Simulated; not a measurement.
# V2O5: field gradients as cell or settings change

More tests of how the quadrupolar parameters of V2O5 respond to changes of cell, atoms or settings. The cell is a COD entry. Planned: ions relaxed at fixed cell; functional r2SCAN at the relaxed positions; a check of lower_state_search with grid; a check of hubbard with ecutrho_ratio with kind.

Method: DFT, PBE, plane-wave PAW, default files, scalar-relativistic, as far as a step names no other.

**1. Starting point**

It takes space group Pmn2_1 (No. 31, orthorhombic). Conventional cell: a = 11.480 Å, b = 4.360 Å, c = 3.555 Å, α = 90.00°, β = 90.00°, γ = 90.00°. Around V (site symmetry 1) lie 5 O at 1.58 to 2.01 Å. O (site symmetry m) has 2 V at 1.75 Å as nearest neighbours. O (site symmetry 1) is surrounded by 1 V at 1.58 Å. O (site symmetry 1) is surrounded by 3 V at 1.75 to 2.01 Å.

Structure file:

```xyz
14
Lattice="11.4800 0.0000 0.0000 0.0000 4.3600 0.0000 0.0000 0.0000 3.5550" Properties=species:S:1:pos:R:3 pbc="T T T"
V     1.6761    0.4142    0.0000
V     4.0639    3.9458    1.7775
V     9.8039    0.4142    0.0000
V     7.4161    3.9458    1.7775
O     0.0000    0.7412    0.3911
O     5.7400    3.6188    2.1686
O     1.7794    1.9620    3.2706
O     3.9606    2.3980    1.4931
O     9.7006    1.9620    3.2706
O     7.5194    2.3980    1.4931
O     2.2386    0.1744    1.6353
O     3.5014    4.1856    3.4128
O     9.2414    0.1744    1.6353
O     7.9786    4.1856    3.4128
```

The earlier run gave: gap on the mesh 1.58 eV, largest force 3.714 eV/Å, pressure 16.6 GPa.

Like atoms gathered into sites:

| site | atoms | first shell | V_zz (10²¹ V/m²) | η | C_Q (MHz) |
| --- | --- | --- | --- | --- | --- |
| V | 1, 2, 3, 4 | 5 O at 1.58–2.01 Å | 8.78 | 0.42 | -11.0 (⁵¹V) |
| O5 | 5, 6 | 2 V at 1.75 Å, angle 146° | -6.26 | 0.43 | 3.87 (¹⁷O) |
| O7 | 7, 8, 9, 10 | 1 V at 1.58 Å; also 1 V at 2.83 Å | -1.87 | 0.53 | 1.16 (¹⁷O) |
| O11 | 11, 12, 13, 14 | 3 V at 1.75–2.01 Å | -4.78 | 0.93 | 2.96 (¹⁷O) |

V_zz is the principal component of the electric field gradient with the largest magnitude, η = (V_xx − V_yy)/V_zz and C_Q = eQV_zz/h. Quadrupole moments are those of Pyykkö's year-2017 table.

**2. Ions relaxed at fixed cell**

input.yaml

```yaml
crystal:
  lattice:
    - [11.48, 0.0, 0.0]
    - [0.0, 4.36, 0.0]
    - [0.0, 0.0, 3.555]
  atoms:
    - { symbol: V, position: [0.146, 0.095, 0.0] }
    - { symbol: V, position: [0.354, 0.905, 0.5] }
    - { symbol: V, position: [0.854, 0.095, 0.0] }
    - { symbol: V, position: [0.646, 0.905, 0.5] }
    - { symbol: O, position: [0.0, 0.17, 0.11] }
    - { symbol: O, position: [0.5, 0.83, 0.61] }
    - { symbol: O, position: [0.155, 0.45, 0.92] }
    - { symbol: O, position: [0.345, 0.55, 0.42] }
    - { symbol: O, position: [0.845, 0.45, 0.92] }
    - { symbol: O, position: [0.655, 0.55, 0.42] }
    - { symbol: O, position: [0.195, 0.04, 0.46] }
    - { symbol: O, position: [0.305, 0.96, 0.96] }
    - { symbol: O, position: [0.805, 0.04, 0.46] }
    - { symbol: O, position: [0.695, 0.96, 0.96] }
kpoints:
  mp_grid: { grid: [2, 6, 7] }
scf:
  occupations: { method: fermi_dirac, width: 0.02 }
hamiltonian:
  xc: pbe
  pseudopotentials: { kind: paw }
output:
  forces: true
  stress: true
  populations: true
  efg:
    quadrupole_moments_barn: { V: -0.052, O: -0.02558 }
    contact_densities: true
relax:
  f_tol: 0.02
  max_steps: 60
```

The run is started by

```bash
$ dft run input.yaml --threads 4 --pin off --max-ram 8192MiB --backend cpu --events-out ev --progress --plain --runs-dir out
```

Log:

```text
Warning: output.stress: scf.convergence.dr2_threshold = 1e-7 eV (the SCF's general default) is looser than the 1.4e-9 eV advised for a printed stress (1e-10 eV for each atom of the cell: 14). What an SCF threshold leaves in a stress goes as its square root, and in the free energy as the threshold itself, and one threshold admits the most on a small cell: of the crystals measured, under no hybrid functional and no lock of the moments, on runs that ended without the residual-converged pass, on stresses that held no estimate of that error, the worst erred by over 100 MPa in a component at 1e-7 eV an atom and by under 5 at 1e-10. Every solve of this run answers to scf.convergence.dr2_threshold, and the tensor of one is reported: a single SCF on the reported geometry and on this run's grids (its basis.xc_grid and basis.ecutrho_ratio typed), with scf.convergence.dr2_threshold at 1.4e-9 eV or tighter, prints it and tightens no other solve. Else set scf.convergence.dr2_threshold to 1.4e-9 eV or tighter. The threshold is an SCF's pass mark: one that does not reach it within its budget of iterations ends unconverged, or closes short of it on a stop that the run arms, and scf.convergence.dr2_threshold's page says what that costs each kind of run
Warning: RAYON_NUM_THREADS=4 ignored (pool sized by the plan → 4); use --threads N
Engine: dft, aarch64-unknown-linux-gnu
Pseudopotentials: kind: paw
Pseudopotential: V, paw, valence charge 13, recommended cutoff 420 eV (normal), V.paw
Pseudopotential: O, paw, valence charge 6, recommended cutoff 420 eV (normal), O.paw
Functional definition: PBE
  parameter kappa = 0.804
  parameter beta = 0.06672455060314922
  exchange = pbe_x(kappa = kappa, mu = beta*pi^2/3)
  correlation = pbe_c(beta = beta)
Crystal: 14 atoms, lattice volume = 177.938 Å³
Basis set: ecut = 420 eV, 3467 PW (Γ), exchange–correlation on 160×60×48 points (8 copies of the dense FFT grid, shifted against one another)
Bands: 70, of which v1, the nominal top of the filled ones, is band 56 counted from 1 (55 counted from 0)
Symmetry: 4 space group operations
Space group: Pmn21 (ITA 31), of the structure as read, at distance tolerance 5.6e-5 Å
k-points: 32 of 84 (time reversal used)
Non-local potential: V, projectors of the file, l = 0: 3, l = 1: 2, l = 2: 3, l = 3: 1
Non-local potential: O, projectors of the file, l = 0: 2, l = 1: 2, l = 2: 1
PAW form: soft (Blöchl's): semilocal exchange-correlation on the pseudo side does not see the compensation charge
PAW one-centre angular grid: V, 590 points (default); XC on 64 Gauss nodes
PAW one-centre angular grid: O, 110 points (default); XC on 64 Gauss nodes
Initial density: superposition of atomic densities (neutral atoms: chi_scale 0, normalization atom), corrected by the library's trained network
Initial wavefunctions: pseudopotential atomic-orbital guess
Functional: x = pbe(κ = 0.804, μ = 0.2195149727645171), c = pbe(β = 0.06672455060314922)
SCF iter   1: F=—  HF=-17325.822653 eV  |F-HF|=—  |Δ(HF+E_count)|=         —  Δρ=1.39e-2  dr2=3.06e-1  ethr=1.77e-3  ⟨swp⟩=5.3  Hψ=7912  notcnv=0  defer=31
preconditioner: auto → Resta (q_TF=auto, 2.526 Å⁻¹)  ε∞=7.6  [insulator: Δε(μ)=1.795 eV  Ē_g=9.682 eV  σ=0.020 eV  W_gap=1.00  n_scr=48 (ndim 8)  ℏωp=24.9 eV  f_vac=0.192  D(μ)=0.00/eV (n_scr^D=0)  ε∞_Penn≈7.6]
SCF iter   2: F=—  HF=-17325.817621 eV  |F-HF|=—  |Δ(HF+E_count)|=   5.03e-3  Δρ=1.45e-2  dr2=3.30e-1  ethr=2.73e-4  ⟨swp⟩=2.1  Hψ=3674  notcnv=0  defer=292
SCF iter   3: F=—  HF=-17325.781795 eV  |F-HF|=—  |Δ(HF+E_count)|=   3.58e-2  Δρ=4.45e-3  dr2=2.43e-2  ethr=2.73e-4  ⟨swp⟩=2.0  Hψ=3064  notcnv=0  defer=292
SCF iter   4: F=—  HF=-17325.780391 eV  |F-HF|=—  |Δ(HF+E_count)|=   1.40e-3  Δρ=1.93e-3  dr2=4.59e-3  ethr=2.17e-5  ⟨swp⟩=2.0  Hψ=2825  notcnv=0  defer=292
SCF iter   5: F=—  HF=-17325.780435 eV  |F-HF|=—  |Δ(HF+E_count)|=   4.43e-5  Δρ=4.85e-4  dr2=4.53e-4  ethr=4.09e-6  ⟨swp⟩=2.0  Hψ=3113  notcnv=0  defer=292
SCF iter   6: F=—  HF=-17325.780757 eV  |F-HF|=—  |Δ(HF+E_count)|=   3.22e-4  Δρ=2.09e-4  dr2=1.01e-4  ethr=4.04e-7  ⟨swp⟩=2.0  Hψ=2912  notcnv=0  defer=292
SCF iter   7: F=—  HF=-17325.780810 eV  |F-HF|=—  |Δ(HF+E_count)|=   5.28e-5  Δρ=1.26e-4  dr2=3.44e-5  ethr=8.98e-8  ⟨swp⟩=2.0  Hψ=3077  notcnv=0  defer=292
SCF iter   8: F=-17325.780822 eV  HF=-17325.780821 eV  |F-HF|=1.04e-6  |Δ(HF+E_count)|=   1.15e-5  Δρ=5.12e-5  dr2=6.64e-6  ethr=8.93e-9  ⟨swp⟩=2.4  Hψ=7120  notcnv=0
SCF 1 converged in 8 iterations: F = -17325.780822 eV  dr2 = 6.64e-6
relax step   1: F+E_penalty+E_count = -17325.78082243 eV  Δ(F+E_penalty+E_count) = +0.000e0 eV  max|allowed force component| = 3.670e0 eV/Å  Δτ_max = 0.0000 Å  (8 SCF iters, dr2 threshold 1.00e-5 eV, accepted)
[... from here on, the SCF cycles and remarks between the steps are left out ...]
relax step   2: F+E_penalty+E_count = -17328.55756384 eV  Δ(F+E_penalty+E_count) = -2.777e0 eV  max|allowed force component| = 2.239e0 eV/Å  Δτ_max = 0.1979 Å  (9 SCF iters, dr2 threshold 1.00e-4 eV, accepted)
relax step   3: F+E_penalty+E_count = -17330.14543487 eV  Δ(F+E_penalty+E_count) = -1.588e0 eV  max|allowed force component| = 1.160e0 eV/Å  Δτ_max = 0.1949 Å  (8 SCF iters, dr2 threshold 1.00e-4 eV, accepted)
relax step   4: F+E_penalty+E_count = -17330.88530902 eV  Δ(F+E_penalty+E_count) = -7.399e-1 eV  max|allowed force component| = 6.261e-1 eV/Å  Δτ_max = 0.1949 Å  (8 SCF iters, dr2 threshold 1.00e-4 eV, accepted)
relax step   5: F+E_penalty+E_count = -17331.18788253 eV  Δ(F+E_penalty+E_count) = -3.026e-1 eV  max|allowed force component| = 3.010e-1 eV/Å  Δτ_max = 0.2000 Å  (8 SCF iters, dr2 threshold 1.00e-4 eV, accepted)
relax step   6: F+E_penalty+E_count = -17331.27262686 eV  Δ(F+E_penalty+E_count) = -8.474e-2 eV  max|allowed force component| = 2.045e-1 eV/Å  Δτ_max = 0.1684 Å  (8 SCF iters, dr2 threshold 2.10e-5 eV, accepted)
relax step   7: F+E_penalty+E_count = -17331.27592805 eV  Δ(F+E_penalty+E_count) = -3.301e-3 eV  max|allowed force component| = 5.504e-2 eV/Å  Δτ_max = 0.0112 Å  (6 SCF iters, dr2 threshold 9.67e-6 eV, accepted)
relax step   8: F+E_penalty+E_count = -17331.27617865 eV  Δ(F+E_penalty+E_count) = -2.506e-4 eV  max|allowed force component| = 1.709e-2 eV/Å  Δτ_max = 0.0029 Å  (7 SCF iters, accepted)
NSCF: frozen V_eff on 32 k-points
the band table was solved once a step of the walk had ended and its energy, with any forces and stress, was formed, with the checks that follow a solve (9696 applications of the Hamiltonian). They found nothing against the state; the energy, forces and stress were not computed again (output.eigenvalues in the input reference)
SCF converged after 7 iterations
Free energy (F): -17331.276179 eV
Harris-Foulkes:  -17331.276179 eV  (|F-HF|=1.16e-8)
Internal energy: -17331.276179 eV  (E = F + TS)
E sigma→0 (E₀):  -17331.276179 eV
Fermi energy:    5.213943 eV
--- Per-component energies (eV) ---
  E_band       = -1406.977765
  E_kinetic    = 3087.420351
  E_local      = -11138.412379  (includes V_loc(G=0)·N_el)
  E_nonlocal   = 274.829353
  E_hartree    = 4545.216121
  E_xc         = -1255.103039
  E_vxc        = -1596.271899  (∫ρ·V_xc dr)
  E_paw        = -6016.708082  (= ΣΔE_a)
  E_vpaw       = -1125.003669  (= ΣTr[D̂ρ^β])
  E_aug_tail   = 0.025085  (compensation charges beyond the density's cutoff)
  E_ewald      = -6828.543589
  E_smearing   = -0.000000  (= −TS)
  E_closure    = 0.000000  (closes the sum)
  Σ components = -17331.276179   (vs F -17331.276179, Δ=0.00e0)
--- Forces (eV/Å), atoms counted from 1 ---
  atom   1  V     -0.01709106     0.00675913     0.00062315
  atom   2  V      0.01709106    -0.00675913     0.00062315
  atom   3  V      0.01709106     0.00675913     0.00062315
  atom   4  V     -0.01709106    -0.00675913     0.00062315
  atom   5  O     -0.00000000     0.00266278    -0.00016246
  atom   6  O      0.00000000    -0.00266278    -0.00016246
  atom   7  O      0.00022642    -0.00571473     0.00003974
  atom   8  O     -0.00022642     0.00571473     0.00003974
  atom   9  O     -0.00022642    -0.00571473     0.00003974
  atom  10  O      0.00022642     0.00571473     0.00003974
  atom  11  O     -0.00282547     0.00240900    -0.00058418
  atom  12  O      0.00282547    -0.00240900    -0.00058418
  atom  13  O      0.00282547     0.00240900    -0.00058418
  atom  14  O     -0.00282547    -0.00240900    -0.00058418
  max |Σ_I F_I| component: 1.01e-5 eV/Å
--- Stress (GPa, compression-positive) ---
        4.083205      -0.000000      -0.000000
       -0.000000       2.840873       0.000000
       -0.000000       0.000000       3.047575
  P = ⅓ Tr σ = 3.3239 GPa (33.239 kbar)
--- PAW observables at the nuclei: V_zz in 10²¹ V/m², potentials from the cell's mean, atoms counted from 1 ---
  atom   1  V  V_zz =    -0.722089   η = 0.7050   by run symmetry: allowed   C_q = +0.9079 MHz
            electrostatic potential = -2685.303955 V   contact ρ = 66017.873811 e/Å³
  atom   2  V  V_zz =    -0.722089   η = 0.7050   by run symmetry: allowed   C_q = +0.9079 MHz
            electrostatic potential = -2685.303955 V   contact ρ = 66017.873811 e/Å³
  atom   3  V  V_zz =    -0.722089   η = 0.7050   by run symmetry: allowed   C_q = +0.9079 MHz
            electrostatic potential = -2685.303955 V   contact ρ = 66017.873811 e/Å³
  atom   4  V  V_zz =    -0.722089   η = 0.7050   by run symmetry: allowed   C_q = +0.9079 MHz
            electrostatic potential = -2685.303955 V   contact ρ = 66017.873811 e/Å³
  atom   5  O  V_zz =    -5.912825   η = 0.0068   by run symmetry: allowed   C_q = +3.6572 MHz
            electrostatic potential = -620.189328 V   contact ρ = 2158.794014 e/Å³
  atom   6  O  V_zz =    -5.912825   η = 0.0068   by run symmetry: allowed   C_q = +3.6572 MHz
            electrostatic potential = -620.189328 V   contact ρ = 2158.794014 e/Å³
  atom   7  O  V_zz =    -1.201984   η = 0.6803   by run symmetry: allowed   C_q = +0.7435 MHz
            electrostatic potential = -620.180048 V   contact ρ = 2162.272840 e/Å³
  atom   8  O  V_zz =    -1.201984   η = 0.6803   by run symmetry: allowed   C_q = +0.7435 MHz
            electrostatic potential = -620.180048 V   contact ρ = 2162.272840 e/Å³
  atom   9  O  V_zz =    -1.201984   η = 0.6803   by run symmetry: allowed   C_q = +0.7435 MHz
            electrostatic potential = -620.180048 V   contact ρ = 2162.272840 e/Å³
  atom  10  O  V_zz =    -1.201984   η = 0.6803   by run symmetry: allowed   C_q = +0.7435 MHz
            electrostatic potential = -620.180048 V   contact ρ = 2162.272840 e/Å³
  atom  11  O  V_zz =    -5.021115   η = 0.6989   by run symmetry: allowed   C_q = +3.1057 MHz
            electrostatic potential = -620.112280 V   contact ρ = 2157.423802 e/Å³
  atom  12  O  V_zz =    -5.021115   η = 0.6989   by run symmetry: allowed   C_q = +3.1057 MHz
            electrostatic potential = -620.112280 V   contact ρ = 2157.423802 e/Å³
  atom  13  O  V_zz =    -5.021115   η = 0.6989   by run symmetry: allowed   C_q = +3.1057 MHz
            electrostatic potential = -620.112280 V   contact ρ = 2157.423802 e/Å³
  atom  14  O  V_zz =    -5.021115   η = 0.6989   by run symmetry: allowed   C_q = +3.1057 MHz
            electrostatic potential = -620.112280 V   contact ρ = 2157.423802 e/Å³
--- Band table (eV; the first three rows and the last of 32) ---
  k-point 0: bands = ["-59.6555", "-59.6536", "-59.6430", "-59.6411", "-33.6748", "-33.6721", "-33.6658", "-33.6598", "-33.5972", "-33.5420", "-33.5095", "-33.4832", "-33.4805", "-33.4568", "-33.4437", "-33.4410", "-13.3441", "-13.2089", "-12.2503", "-12.1358", "-12.0505", "-11.9757", "-11.5880", "-11.5798", "-11.4362", "-11.4058", "-0.1196", "-0.1065", "-0.0812", "0.0433", "0.1927", "0.6708", "1.3400", "1.3886", "1.6062", "1.6606", "1.9266", "1.9827", "2.1506", "2.2420", "2.2987", "2.3314", "2.3535", "2.4317", "2.4400", "2.5454", "2.5900", "2.7428", "2.8156", "3.2438", "3.2970", "3.3224", "3.3834", "3.5222", "3.6088", "3.7128", "6.1051", "6.2583", "7.5580", "7.6604", "7.6735", "7.8215", "8.0662", "8.3041", "8.5289", "8.8123", "8.8235", "9.0008", "9.0753", "9.3159"]
[... 3 lines left out ...]
--- Relaxed structure (8 steps of the walk, 8 accepted, 0 SCFs on fresh bases) ---
  F+E_penalty+E_count = -17331.27617865 eV   max|allowed force component| = 1.709e-2 eV/Å
  atoms:
    - { symbol: V, position: [0.14858370617540356, 0.11471062033452746, -0.01858433405758913] }
    - { symbol: V, position: [0.35141629382459655, 0.8852893796654725, 0.48141566594241086] }
    - { symbol: V, position: [0.8514162938245966, 0.11471062033452746, -0.018584334057589125] }
    - { symbol: V, position: [0.6485837061754036, 0.8852893796654725, 0.48141566594241086] }
    - { symbol: O, position: [3.758991185255961e-18, 0.0019411872916056342, -0.01854036908808364] }
    - { symbol: O, position: [0.5, 0.9980588127083946, 0.4814596309119165] }
    - { symbol: O, position: [0.14497137125624146, 0.47801566059315626, 0.9814158911395711] }
    - { symbol: O, position: [0.35502862874375857, 0.521984339406844, 0.481415891139571] }
    - { symbol: O, position: [0.8550286287437587, 0.47801566059315626, 0.9814158911395711] }
    - { symbol: O, position: [0.6449713712562415, 0.521984339406844, 0.481415891139571] }
    - { symbol: O, position: [0.18079242975499743, 0.006017778730626607, 0.48143862746206006] }
    - { symbol: O, position: [0.3192075702450026, 0.9939822212693732, 0.9814386274620599] }
    - { symbol: O, position: [0.8192075702450026, 0.006017778730626603, 0.48143862746206006] }
    - { symbol: O, position: [0.6807924297549974, 0.9939822212693732, 0.9814386274620599] }
--- Löwdin populations: 14 sites ---
  site symbol       q [e]
     0      V     11.6012
     1      V     11.6012
     2      V     11.6012
     3      V     11.6012
     4      O      6.5436
     5      O      6.5436
     6      O      6.3675
     7      O      6.3675
     8      O      6.3675
     9      O      6.3675
    10      O      6.6644
    11      O      6.6644
    12      O      6.6644
    13      O      6.6644
  spilling = 0.003394 (of n_electrons = 112.000000)
```

Wall time 84 s (4 threads of Arm Neoverse V2, shared host); peak memory 0.8 GiB.

The steps of the relaxation:

| step | energy change (eV) | largest force component (eV/Å) |
| --- | --- | --- |
| 1 | 0.0000 | 3.670 |
| 2 | -2.7767 | 2.239 |
| 3 | -4.3646 | 1.160 |
| 4 | -5.1045 | 0.626 |
| 5 | -5.4071 | 0.301 |
| 6 | -5.4918 | 0.205 |
| 7 | -5.4951 | 0.055 |
| 8 | -5.4954 | 0.017 |

Atom 6 and its like (O) moved farthest, 0.864 Å; the mean move was 0.301 Å.

At the end: gap on the mesh 1.80 eV, largest force 0.018 eV/Å, pressure 3.3 GPa.

Beside the values of step 1 (V_zz in 10²¹ V/m²):

| site | atoms | V_zz, PBE | V_zz, PBE relaxed | η, PBE | η, PBE relaxed |
| --- | --- | --- | --- | --- | --- |
| V | 1, 2, 3, … | 8.78 | -0.72 | 0.42 | 0.70 |
| O5 | 5, 6 | -6.26 | -5.91 | 0.43 | 0.01 |
| O7 | 7, 8, 9, … | -1.87 | -1.20 | 0.53 | 0.68 |
| O11 | 11, 12, 13, … | -4.78 | -5.02 | 0.93 | 0.70 |

Like atoms gathered into sites:

```tsv
site	atoms	first shell	V_zz (10²¹ V/m²)	η	C_Q (MHz)
V	1, 2, 3, 4	5 O at 1.58–2.03 Å	-0.72	0.70	0.908 (⁵¹V)
O5	5, 6	2 V at 1.78 Å, angle 148°	-5.91	0.01	3.66 (¹⁷O)
O7	7, 8, 9, 10	1 V at 1.58 Å; also 1 V at 2.78 Å	-1.20	0.68	0.743 (¹⁷O)
O11	11, 12, 13, 14	3 V at 1.88–2.03 Å	-5.02	0.70	3.11 (¹⁷O)
```

Direction of the V_zz axis (Cartesian unit vector):

| site | atom | x | y | z |
| --- | --- | --- | --- | --- |
| V | 1 | 0.43 | 0.90 | 0.00 |
| O5 | 5 | 0.00 | 1.00 | 0.00 |
| O7 | 7 | -0.27 | 0.96 | 0.00 |
| O11 | 11 | 0.14 | 0.99 | 0.00 |

The sizes of the gradients above 0.15 moved by 21 % in the median, 92 % at the site that moves most (small gradients counted from 0.15; V, 8.78 to -0.72), with a change of sign at V.

(Part 1 of 4 ends here.)
